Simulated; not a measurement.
# SrSc2F6: a trial structure relaxed, part 2 of 4

Where does this trial cell of SrSc2F6 go when cell and atoms are let free?

DFT PBE, scalar-relativistic, plane waves, PAW. Earlier steps stand in the parts before.

### 3 Coarse relaxation

Contents of input.yaml:

```yaml
crystal:
  lattice:
    - [6.21657689, 0.0, 0.0]
    - [-3.10828845, 5.38371351, 0.0]
    - [0.0, 0.0, 6.00055544]
  atoms:
    - { symbol: Sr, position: [0.0, 0.0, 0.5] }
    - { symbol: Sc, position: [0.66666667, 0.33333333, 0.0] }
    - { symbol: Sc, position: [0.33333333, 0.66666667, 0.5] }
    - { symbol: F, position: [0.48645933, 0.97291865, 0.80302624] }
    - { symbol: F, position: [0.48645933, 0.51354067, 0.80302624] }
    - { symbol: F, position: [0.02708135, 0.51354067, 0.80302624] }
    - { symbol: F, position: [0.48645933, 0.97291865, 0.19697376] }
    - { symbol: F, position: [0.48645933, 0.51354067, 0.19697376] }
    - { symbol: F, position: [0.02708135, 0.51354067, 0.19697376] }
basis:
  ecutwfc: 420
kpoints:
  mp_grid: { grid: [3, 3, 4] }
hamiltonian:
  xc: pbe
scf:
  occupations: { method: gaussian, width: 0.1 }
  lower_state_search: "off"
output:
  forces: true
  stress: true
  eigenvalues: true
relax:
  adjacent_minimum: "off"
  f_tol: 0.04
  max_steps: 70
  cell: { stress_tol: 0.4 }
```

Run with:

```console
$ dft run input.yaml --threads 1 --pin off --max-ram 2560MiB --backend cpu --events-out ev --progress --plain --runs-dir out
```

The program printed:

```text
Warning: RAYON_NUM_THREADS=1 ignored (pool sized by the plan → 1); use --threads N
Engine: dft, aarch64-unknown-linux-gnu
Pseudopotentials: kind: paw
Pseudopotential: Sr, paw, valence charge 10, recommended cutoff 420 eV (normal), Sr.paw
Pseudopotential: Sc, paw, valence charge 11, recommended cutoff 420 eV (normal), Sc.paw
Pseudopotential: F, paw, valence charge 7, recommended cutoff 420 eV (normal), F.paw
Functional definition: PBE
  parameter kappa = 0.804
  parameter beta = 0.06672455060314922
  exchange = pbe_x(kappa = kappa, mu = beta*pi^2/3)
  correlation = pbe_c(beta = beta)
Crystal: 9 atoms, lattice volume = 200.828 Å³
Basis set: ecut = 420 eV, 3915 PW (Γ), exchange–correlation on 90×90×90 points (8 copies of the dense FFT grid, shifted against one another)
Bands: 46, of which v1, the nominal top of the filled ones, is band 37 counted from 1 (36 counted from 0)
Symmetry: 12 space group operations
Space group: P-6m2 (ITA 187), of the structure as read, at distance tolerance 5.9e-5 Å
k-points: 9 of 36 (time reversal used)
Non-local potential: Sr, projectors of the file, l = 0: 3, l = 1: 2, l = 2: 2
Non-local potential: Sc, projectors of the file, l = 0: 3, l = 1: 2, l = 2: 3, l = 3: 1
Non-local potential: F, projectors of the file, l = 0: 2, l = 1: 2, l = 2: 1
PAW form: soft (Blöchl's): semilocal exchange-correlation on the pseudo side does not see the compensation charge
PAW one-centre angular grid: Sr, 110 points (default); XC on 64 Gauss nodes
PAW one-centre angular grid: Sc, 590 points (default); XC on 64 Gauss nodes
PAW one-centre angular grid: F, 110 points (default); XC on 64 Gauss nodes
Initial density: superposition of atomic densities (neutral atoms: chi_scale 0, normalization atom), corrected by the library's trained network
Initial wavefunctions: pseudopotential atomic-orbital guess
Functional: x = pbe(κ = 0.804, μ = 0.2195149727645171), c = pbe(β = 0.06672455060314922)
SCF iter   1: F=—  HF=-12674.239211 eV  |F-HF|=—  |Δ(HF+E_count)|=         —  Δρ=7.00e-3  dr2=1.98e-1  ethr=1.77e-3  ⟨swp⟩=8.4  Hψ=1975  notcnv=0
preconditioner: auto → LDOS  [metal: Δε(μ)=0.095 eV  Ē_g=5.887 eV  σ=0.100 eV  W_gap=0.50  n_scr=40 (ndim 8)  ℏωp=16.2 eV  f_vac=0.197  D(μ)=2.97/eV (n_scr^D=20)  β→1.0]
SCF iter   2: F=—  HF=-12674.475190 eV  |F-HF|=—  |Δ(HF+E_count)|=   2.36e-1  Δρ=4.08e-2  dr2=7.33e0  ethr=2.67e-4  ⟨swp⟩=3.2  Hψ=933  notcnv=0  defer=15  recentre
SCF iter   3: F=—  HF=-12674.233823 eV  |F-HF|=—  |Δ(HF+E_count)|=   2.41e-1  Δρ=5.57e-3  dr2=1.51e-1  ethr=2.67e-4  ⟨swp⟩=3.4  Hψ=1118  notcnv=0  defer=8
SCF iter   4: F=—  HF=-12674.226346 eV  |F-HF|=—  |Δ(HF+E_count)|=   7.48e-3  Δρ=4.44e-3  dr2=8.65e-2  ethr=2.04e-4  ⟨swp⟩=1.7  Hψ=440  notcnv=0  defer=5
SCF iter   5: F=—  HF=-12674.215834 eV  |F-HF|=—  |Δ(HF+E_count)|=   1.05e-2  Δρ=1.68e-3  dr2=1.09e-2  ethr=1.17e-4  ⟨swp⟩=2.0  Hψ=541  notcnv=0  defer=5
SCF iter   6: F=—  HF=-12674.214187 eV  |F-HF|=—  |Δ(HF+E_count)|=   1.65e-3  Δρ=6.71e-4  dr2=7.47e-4  ethr=1.47e-5  ⟨swp⟩=2.1  Hψ=559  notcnv=0  defer=5
SCF iter   7: F=—  HF=-12674.214201 eV  |F-HF|=—  |Δ(HF+E_count)|=   1.46e-5  Δρ=4.11e-4  dr2=7.23e-4  ethr=1.01e-6  ⟨swp⟩=2.1  Hψ=599  notcnv=0  defer=5
SCF iter   8: F=—  HF=-12674.214196 eV  |F-HF|=—  |Δ(HF+E_count)|=   5.11e-6  Δρ=2.62e-4  dr2=2.91e-4  ethr=9.78e-7  ⟨swp⟩=2.0  Hψ=410  notcnv=0  defer=5
SCF iter   9: F=—  HF=-12674.214177 eV  |F-HF|=—  |Δ(HF+E_count)|=   1.88e-5  Δρ=7.78e-5  dr2=2.51e-5  ethr=3.93e-7  ⟨swp⟩=1.3  Hψ=404  notcnv=0  defer=5
SCF iter  10: F=—  HF=-12674.213964 eV  |F-HF|=—  |Δ(HF+E_count)|=   2.14e-4  Δρ=9.56e-6  dr2=2.81e-7  ethr=3.40e-8  ⟨swp⟩=2.0  Hψ=532  notcnv=0  defer=12
SCF iter  11: F=-12674.213964 eV  HF=-12674.213964 eV  |F-HF|=1.12e-8  |Δ(HF+E_count)|=   3.72e-8  Δρ=2.56e-6  dr2=2.07e-8  ethr=1.35e-10  ⟨swp⟩=12.0  Hψ=1852  notcnv=0
SCF 1 converged in 11 iterations: F = -12674.213964 eV  dr2 = 2.07e-8
relax step   1: F+E_penalty+E_count = -12674.21396373 eV  Δ(F+E_penalty+E_count) = +0.000e0 eV  max|allowed force component| = 1.318e0 eV/Å  Δτ_max = 0.0000 Å  P = -9.960 GPa  Ω = 200.828 Å³  (11 SCF iters, dr2 threshold 1.00e-7 eV, accepted)
Crystal: 9 atoms, lattice volume = 181.138 Å³
Basis set: ecut = 420 eV, 3481 PW (Γ), exchange–correlation on 90×90×90 points (8 copies of the dense FFT grid, shifted against one another)
Initial density: handed on by an earlier stage of this run
Initial wavefunctions: those handed on with the density
iter 1 solved again at ethr=1.61e-3 eV; its pass at ethr=3.10e-3 eV (dr2=1.19e0 eV) is discarded
SCF iter   1: F=—  HF=-12677.106848 eV  |F-HF|=—  |Δ(HF+E_count)|=         —  Δρ=3.08e-2  dr2=1.20e0  ethr=1.61e-3  ⟨swp⟩=1.0  Hψ=1991  notcnv=0
preconditioner: auto → LDOS  [metal: Δε(μ)=0.032 eV  Ē_g=8.359 eV  σ=0.100 eV  W_gap=0.18  n_scr=28 (ndim 8)  ℏωp=18.3 eV  f_vac=0.167  D(μ)=7.20/eV (n_scr^D=70)  β→1.0]
SCF iter   2: F=—  HF=-12676.888665 eV  |F-HF|=—  |Δ(HF+E_count)|=   2.18e-1  Δρ=1.68e-2  dr2=3.31e-1  ethr=1.61e-3  ⟨swp⟩=3.3  Hψ=789  notcnv=0
SCF iter   3: F=—  HF=-12676.811649 eV  |F-HF|=—  |Δ(HF+E_count)|=   7.70e-2  Δρ=5.21e-3  dr2=5.41e-2  ethr=4.47e-4  ⟨swp⟩=2.1  Hψ=780  notcnv=0  defer=14
SCF iter   4: F=—  HF=-12676.808212 eV  |F-HF|=—  |Δ(HF+E_count)|=   3.44e-3  Δρ=2.63e-3  dr2=1.92e-2  ethr=7.30e-5  ⟨swp⟩=2.0  Hψ=561  notcnv=0  defer=14
SCF iter   5: F=—  HF=-12676.806359 eV  |F-HF|=—  |Δ(HF+E_count)|=   1.85e-3  Δρ=1.10e-3  dr2=3.91e-3  ethr=2.60e-5  ⟨swp⟩=2.4  Hψ=573  notcnv=0  defer=14
SCF iter   6: F=—  HF=-12676.806022 eV  |F-HF|=—  |Δ(HF+E_count)|=   3.37e-4  Δρ=3.33e-4  dr2=4.44e-4  ethr=5.28e-6  ⟨swp⟩=2.0  Hψ=418  notcnv=0  defer=14
SCF iter   7: F=—  HF=-12676.805972 eV  |F-HF|=—  |Δ(HF+E_count)|=   5.02e-5  Δρ=1.44e-4  dr2=7.30e-5  ethr=6.00e-7  ⟨swp⟩=2.7  Hψ=595  notcnv=0  defer=13
SCF iter   8: F=—  HF=-12676.805980 eV  |F-HF|=—  |Δ(HF+E_count)|=   7.88e-6  Δρ=6.64e-5  dr2=1.19e-5  ethr=9.86e-8  ⟨swp⟩=2.0  Hψ=615  notcnv=0  defer=13
SCF iter   9: F=—  HF=-12676.805979 eV  |F-HF|=—  |Δ(HF+E_count)|=   8.25e-7  Δρ=2.28e-5  dr2=1.04e-6  ethr=1.61e-8  ⟨swp⟩=2.0  Hψ=717  notcnv=0  defer=13
SCF iter  10: F=-12676.805979 eV  HF=-12676.805979 eV  |F-HF|=4.69e-8  |Δ(HF+E_count)|=   6.80e-8  Δρ=6.60e-6  dr2=1.06e-7  ethr=1.22e-9  ⟨swp⟩=11.2  Hψ=1793  notcnv=0
SCF 2 converged in 10 iterations: F = -12676.805979 eV  dr2 = 1.06e-7
relax step   2: F+E_penalty+E_count = -12676.80597872 eV  Δ(F+E_penalty+E_count) = -2.592e0 eV  max|allowed force component| = 5.212e-1 eV/Å  Δτ_max = 0.1935 Å  P = -7.746 GPa  Ω = 181.138 Å³  energy of the carried Pulay correction = +4.708e-2 eV  (10 SCF iters, dr2 threshold 9.00e-7 eV, accepted)
Crystal: 9 atoms, lattice volume = 157.641 Å³
Basis set: ecut = 420 eV, 3091 PW (Γ), exchange–correlation on 90×90×90 points (8 copies of the dense FFT grid, shifted against one another)
iter 1 solved again at ethr=1.08e-3 eV; its pass at ethr=3.10e-3 eV (dr2=7.98e-1 eV) is discarded
SCF iter   1: F=—  HF=-12678.195810 eV  |F-HF|=—  |Δ(HF+E_count)|=         —  Δρ=2.13e-2  dr2=7.97e-1  ethr=1.08e-3  ⟨swp⟩=1.2  Hψ=2201  notcnv=0
preconditioner: auto → LDOS  [metal: Δε(μ)=0.058 eV  Ē_g=9.240 eV  σ=0.100 eV  W_gap=0.31  n_scr=28 (ndim 8)  ℏωp=19.6 eV  f_vac=0.138  D(μ)=8.09/eV (n_scr^D=70)  β→1.0]
SCF iter   2: F=—  HF=-12677.979555 eV  |F-HF|=—  |Δ(HF+E_count)|=   2.16e-1  Δρ=9.54e-3  dr2=9.34e-2  ethr=1.08e-3  ⟨swp⟩=3.7  Hψ=743  notcnv=0
SCF iter   3: F=—  HF=-12678.000703 eV  |F-HF|=—  |Δ(HF+E_count)|=   2.11e-2  Δρ=5.88e-3  dr2=4.09e-2  ethr=1.26e-4  ⟨swp⟩=2.1  Hψ=795  notcnv=0  defer=9
SCF iter   4: F=—  HF=-12677.997175 eV  |F-HF|=—  |Δ(HF+E_count)|=   3.53e-3  Δρ=1.40e-3  dr2=4.55e-3  ethr=5.53e-5  ⟨swp⟩=2.0  Hψ=575  notcnv=0  defer=9
SCF iter   5: F=—  HF=-12677.997605 eV  |F-HF|=—  |Δ(HF+E_count)|=   4.30e-4  Δρ=7.83e-4  dr2=8.38e-4  ethr=6.15e-6  ⟨swp⟩=2.0  Hψ=581  notcnv=0  defer=9
SCF iter   6: F=—  HF=-12677.997716 eV  |F-HF|=—  |Δ(HF+E_count)|=   1.11e-4  Δρ=1.55e-4  dr2=7.58e-5  ethr=1.13e-6  ⟨swp⟩=2.0  Hψ=593  notcnv=0  defer=9
SCF iter   7: F=—  HF=-12677.997730 eV  |F-HF|=—  |Δ(HF+E_count)|=   1.37e-5  Δρ=7.37e-5  dr2=2.47e-5  ethr=1.02e-7  ⟨swp⟩=2.0  Hψ=588  notcnv=0  defer=9
SCF iter   8: F=—  HF=-12677.997730 eV  |F-HF|=—  |Δ(HF+E_count)|=   3.70e-7  Δρ=3.66e-5  dr2=4.57e-6  ethr=3.34e-8  ⟨swp⟩=1.9  Hψ=414  notcnv=0  defer=9
SCF iter   9: F=-12677.997730 eV  HF=-12677.997730 eV  |F-HF|=3.12e-7  |Δ(HF+E_count)|=   3.51e-8  Δρ=1.47e-5  dr2=4.69e-7  ethr=1.22e-9  ⟨swp⟩=9.0  Hψ=1722  notcnv=0
SCF 3 converged in 9 iterations: F = -12677.997730 eV  dr2 = 4.69e-7
relax step   3: F+E_penalty+E_count = -12677.99773003 eV  Δ(F+E_penalty+E_count) = -1.192e0 eV  max|allowed force component| = 6.190e-1 eV/Å  Δτ_max = 0.0944 Å  P = -2.800 GPa  Ω = 157.641 Å³  energy of the carried Pulay correction = +1.101e-1 eV  (9 SCF iters, dr2 threshold 9.00e-7 eV, accepted)
[... 13 lines left out ...]
relax step   4: F+E_penalty+E_count = -12678.44242917 eV  Δ(F+E_penalty+E_count) = -4.447e-1 eV  max|allowed force component| = 9.906e-2 eV/Å  Δτ_max = 0.1321 Å  P = +2.676 GPa  Ω = 141.604 Å³  energy of the carried Pulay correction = +1.580e-1 eV  (9 SCF iters, dr2 threshold 9.00e-7 eV, accepted)
[... 12 lines left out ...]
relax step   5: F+E_penalty+E_count = -12678.46858223 eV  Δ(F+E_penalty+E_count) = -2.615e-2 eV  max|allowed force component| = 9.627e-2 eV/Å  Δτ_max = 0.0134 Å  P = -0.398 GPa  Ω = 147.487 Å³  energy of the carried Pulay correction = +1.399e-1 eV  (7 SCF iters, dr2 threshold 9.00e-7 eV, accepted)
[... 13 lines left out ...]
relax step   6: F+E_penalty+E_count = -12678.47611272 eV  Δ(F+E_penalty+E_count) = -7.530e-3 eV  max|allowed force component| = 1.076e-2 eV/Å  Δτ_max = 0.0151 Å  P = -0.001 GPa  Ω = 146.652 Å³  energy of the carried Pulay correction = +1.424e-1 eV  (8 SCF iters, dr2 threshold 7.00e-7 eV, accepted)
[... 12 lines left out ...]
relax step   7: F+E_penalty+E_count = -12678.44883186 eV  Δ(F+E_penalty+E_count) = +2.728e-2 eV  max|allowed force component| = 1.065e-2 eV/Å  Δτ_max = 0.0000 Å  P = -0.476 GPa  Ω = 146.652 Å³  stress off target by 5.22e-1 GPa  SCF on the basis re-selected at this cell (its energy is not comparable with the rows above)  (7 SCF iters)
[... 13 lines left out ...]
relax step   8: F+E_penalty+E_count = -12678.45361259 eV  Δ(F+E_penalty+E_count) = -4.781e-3 eV  max|allowed force component| = 2.229e-3 eV/Å  Δτ_max = 0.0013 Å  P = +0.045 GPa  Ω = 145.555 Å³  energy of the carried Pulay correction = +3.181e-3 eV  (7 SCF iters, dr2 threshold 6.80e-7 eV, accepted)
iter 1 solved again at ethr=9.92e-7 eV; its pass at ethr=3.10e-3 eV (dr2=7.34e-4 eV) is discarded
SCF iter   1: F=—  HF=-12678.450641 eV  |F-HF|=—  |Δ(HF+E_count)|=         —  Δρ=8.16e-5  dr2=1.46e-6  ethr=9.92e-7  ⟨swp⟩=3.1  Hψ=3057  notcnv=0
eigensolver tolerance schedule: the retry pair's looser diagonalisation over-reported the residual by 501.26 of it (diagonalisation noise at 0.19 of the residual, at the tolerance the schedule requests for it); recorded, not acted on — ethr = c·dr2/N_el stays at c = 1.0e-1
preconditioner: auto → LDOS  [insulator: Δε(μ)=0.122 eV  Ē_g=10.208 eV  σ=0.100 eV  W_gap=0.57  n_scr=28 (ndim 8)  ℏωp=20.4 eV  f_vac=0.060  D(μ)=4.79/eV (n_scr^D=28)  ε∞_Penn≈5.0  β→1.0]
SCF iter   2: F=—  HF=-12678.450111 eV  |F-HF|=—  |Δ(HF+E_count)|=   5.30e-4  Δρ=4.30e-5  dr2=1.38e-6  ethr=1.97e-9  ⟨swp⟩=2.9  Hψ=782  notcnv=0
SCF iter   3: F=—  HF=-12678.450110 eV  |F-HF|=—  |Δ(HF+E_count)|=   3.31e-7  Δρ=1.26e-5  dr2=1.31e-7  ethr=1.86e-9  ⟨swp⟩=2.0  Hψ=657  notcnv=0
SCF iter   4: F=—  HF=-12678.450110 eV  |F-HF|=—  |Δ(HF+E_count)|=   1.47e-8  Δρ=2.95e-6  dr2=1.71e-8  ethr=1.77e-10  ⟨swp⟩=2.0  Hψ=577  notcnv=0
SCF iter   5: F=-12678.450110 eV  HF=-12678.450110 eV  |F-HF|=1.97e-9  |Δ(HF+E_count)|=  9.53e-10  Δρ=1.26e-6  dr2=3.79e-9  ethr=7.78e-12  ⟨swp⟩=6.3  Hψ=1564  notcnv=0
SCF 9 converged in 5 iterations: F = -12678.450110 eV  dr2 = 3.79e-9
relax step   9: F+E_penalty+E_count = -12678.45011016 eV  Δ(F+E_penalty+E_count) = +3.502e-3 eV  max|allowed force component| = 2.163e-3 eV/Å  Δτ_max = 0.0000 Å  P = +0.004 GPa  Ω = 145.555 Å³  stress off target by 2.04e-2 GPa  SCF on the basis re-selected at this cell (its energy is not comparable with the rows above)  (5 SCF iters)
basis re-selected at this cell: Δ(F+E_penalty+E_count) = +3.502e-3 eV, ΔP = -0.041 GPa vs the last step (what re-selecting the basis moved, of the pressure what is left beyond the Pulay correction that the steps carried, after the strain that the cell walked since its last selection, with what the two solves' SCF thresholds leave and, on support functions, any second-order correction that the steps lacked; it is no measure of the basis error at this ecutwfc). This SCF's stress stands 2.04e-2 GPa from its target on what of the cell is left free (relax.cell.stress_tol is 4.00e-1 GPa) and its largest allowed force component is 2.16e-3 eV/Å (relax.f_tol is 4.00e-2 eV/Å): within both
SCF converged after 5 iterations
Free energy (F): -12678.450110 eV
Harris-Foulkes:  -12678.450110 eV  (|F-HF|=1.97e-9)
Internal energy: -12678.426158 eV  (E = F + TS)
E sigma→0 (E₀):  -12678.438134 eV
Entropy (-TS):   -0.023952 eV (-2.661 meV/atom)
Fermi energy:    8.536556 eV
--- Per-component energies (eV) ---
  E_band       = -733.336701
  E_kinetic    = 2007.473206
  E_local      = -6836.680353  (includes V_loc(G=0)·N_el)
  E_nonlocal   = 802.878273
  E_hartree    = 2497.563172
  E_xc         = -862.415254
  E_vxc        = -1036.079358  (∫ρ·V_xc dr)
  E_paw        = -5806.950426  (= ΣΔE_a)
  E_vpaw       = -666.066396  (= ΣTr[D̂ρ^β])
  E_aug_tail   = 0.012419  (compensation charges beyond the density's cutoff)
  E_ewald      = -4480.307195
  E_smearing   = -0.023952  (= −TS)
  E_closure    = 0.000000  (closes the sum)
  Σ components = -12678.450110   (vs F -12678.450110, Δ=0.00e0)
--- Forces (eV/Å), atoms counted from 1 ---
  atom   1  Sr     0.00000000     0.00000000     0.00000000
  atom   2  Sc     0.00000000    -0.00000000     0.00000000
  atom   3  Sc     0.00000000     0.00000000     0.00000000
  atom   4  F     -0.00000000     0.00216325    -0.00153956
  atom   5  F      0.00187343    -0.00108163    -0.00153956
  atom   6  F     -0.00187343    -0.00108163    -0.00153956
  atom   7  F     -0.00000000     0.00216325     0.00153956
  atom   8  F      0.00187343    -0.00108163     0.00153956
  atom   9  F     -0.00187343    -0.00108163     0.00153956
  max |Σ_I F_I| component: 5.66e-17 eV/Å
--- Stress (GPa, compression-positive) ---
        0.016443      -0.000000       0.000000
        0.000000       0.016443       0.000000
        0.000000       0.000000      -0.020448
  P = ⅓ Tr σ = 0.0041 GPa (0.041 kbar)
--- Band table (eV; the first three rows and the last of 9) ---
  k-point 0: bands = ["-43.3478", "-43.0919", "-29.5299", "-22.2922", "-22.2030", "-22.2030", "-21.9133", "-21.9133", "-21.8722", "-18.0047", "-17.4692", "-17.4692", "-17.2409", "-17.2409", "-17.0304", "-11.5990", "-11.5990", "-11.3248", "-1.0232", "-0.4939", "-0.3307", "-0.3307", "-0.2347", "-0.2347", "0.2211", "0.2211", "0.3021", "1.0935", "1.0935", "1.4332", "1.5185", "1.5185", "1.7830", "1.9683", "2.3832", "2.3832", "7.1991", "8.5661", "8.5661", "8.8462", "9.4419", "9.6499", "9.6499", "9.7597", "9.7597", "10.7119"]
  k-point 1: bands = ["-43.3477", "-43.0919", "-29.5299", "-22.2564", "-22.1641", "-22.1641", "-21.9560", "-21.9560", "-21.9253", "-17.8630", "-17.4345", "-17.4345", "-17.2732", "-17.2732", "-17.1643", "-11.5986", "-11.5986", "-11.3285", "-0.8131", "-0.2595", "-0.2595", "-0.2396", "-0.0614", "-0.0614", "0.1163", "0.1889", "0.1889", "0.9315", "0.9315", "1.4748", "1.5256", "1.5590", "1.5590", "1.7381", "2.1790", "2.1790", "7.7055", "8.7464", "8.7464", "9.0457", "9.3758", "9.6373", "9.6373", "9.8745", "9.8745", "10.7518"]
  k-point 2: bands = ["-43.3477", "-43.0919", "-29.5298", "-22.2047", "-22.0880", "-22.0880", "-22.0358", "-22.0358", "-21.9940", "-17.6001", "-17.4198", "-17.3527", "-17.3527", "-17.3525", "-17.3525", "-11.5982", "-11.5982", "-11.3323", "-0.4105", "-0.2668", "-0.0849", "-0.0849", "-0.0567", "-0.0567", "0.2930", "0.3918", "0.3918", "0.5985", "0.5985", "0.8220", "1.5414", "1.6689", "1.6918", "1.6918", "1.8878", "1.8878", "8.6890", "8.7728", "9.0145", "9.0145", "9.4226", "9.4226", "9.9367", "9.9801", "10.2310", "10.2310"]
  k-point 8: bands = ["-43.3477", "-43.0919", "-29.5301", "-22.3057", "-22.1983", "-22.0887", "-22.0334", "-21.9194", "-21.8662", "-17.7758", "-17.6925", "-17.3538", "-17.3507", "-17.2094", "-17.0892", "-11.5719", "-11.5683", "-11.3474", "-0.5880", "-0.5538", "-0.1802", "0.0796", "0.2824", "0.4086", "0.5746", "0.5942", "0.6460", "0.7372", "0.9271", "1.0348", "1.0536", "1.1249", "1.2873", "1.3154", "1.5250", "1.7319", "8.6787", "8.9398", "8.9726", "8.9954", "9.1966", "9.4175", "9.8652", "10.1728", "10.4641", "10.4856"]
--- Relaxed structure (7 steps of the walk, 7 accepted, 2 SCFs on fresh bases) ---
  F+E_penalty+E_count = -12678.45011016 eV   max|allowed force component| = 2.163e-3 eV/Å   (the final SCF, on the basis selected at the relaxed cell)
  cell:  # Å, volume = 145.5549 Å³
    - [5.629614184028356, 2.614187249688097e-9, 0.0]
    - [-2.8148070942781307, 4.875388895566665, 0.0]
    - [0.0, 0.0, 5.303209624554102]
  atoms:
    - { symbol: Sr, position: [5.577737936131371e-17, -4.456463821249834e-17, 0.5] }
    - { symbol: Sc, position: [0.6666666666666667, 0.3333333333333333, 6.424307043359701e-20] }
    - { symbol: Sc, position: [0.33333333333333337, 0.6666666666666665, 0.5] }
    - { symbol: F, position: [0.5013549877205544, 1.0027099754411086, 0.7400585137281185] }
    - { symbol: F, position: [0.5013549877205543, 0.4986450122794456, 0.7400585137281185] }
    - { symbol: F, position: [-0.002709975441108625, 0.4986450122794456, 0.7400585137281185] }
    - { symbol: F, position: [0.5013549877205544, 1.0027099754411086, 0.2599414862718815] }
    - { symbol: F, position: [0.5013549877205543, 0.4986450122794456, 0.2599414862718815] }
    - { symbol: F, position: [-0.002709975441108625, 0.4986450122794456, 0.2599414862718815] }
```

Run time: 67 s. Hardware: 1 thread of Arm Neoverse V2, shared host; peak memory 0.43 GiB.

The steps of the relaxation:

```csv
step,E - E(step 1) (eV/cell),largest force component (eV/Å),pressure (GPa),volume (Å³)
1,0.0000,1.3183,-9.96,200.83
2,-2.5920,0.5212,-7.75,181.14
3,-3.7838,0.6190,-2.80,157.64
4,-4.2285,0.0991,2.68,141.60
5,-4.2546,0.0963,-0.40,147.49
6,-4.2621,0.0108,0.00,146.65
7,-4.2349,0.0107,-0.48,146.65
8,-4.2396,0.0022,0.04,145.55
9,-4.2361,0.0022,0.00,145.55
```

Step 1 is the start. Steps 7, 9 each repeat the geometry before them on a plane-wave basis chosen anew, so the energy can jump there without any move.

|  | before | after | change |
| --- | --- | --- | --- |
| a (Å) | 6.217 | 5.630 | -9.4 % |
| b (Å) | 6.217 | 5.630 | -9.4 % |
| c (Å) | 6.001 | 5.303 | -11.6 % |
| volume (Å³/atom) | 22.31 | 16.17 | -27.5 % |
| shortest distance (Å) | 2.272 | 2.075 | -8.7 % |
| space group (0.01 Å) | P-6m2 | P-6m2 | same |

The run keeps the 12 symmetry operations of the start, so it could not have lowered the symmetry.

[end of part 2 of 4]
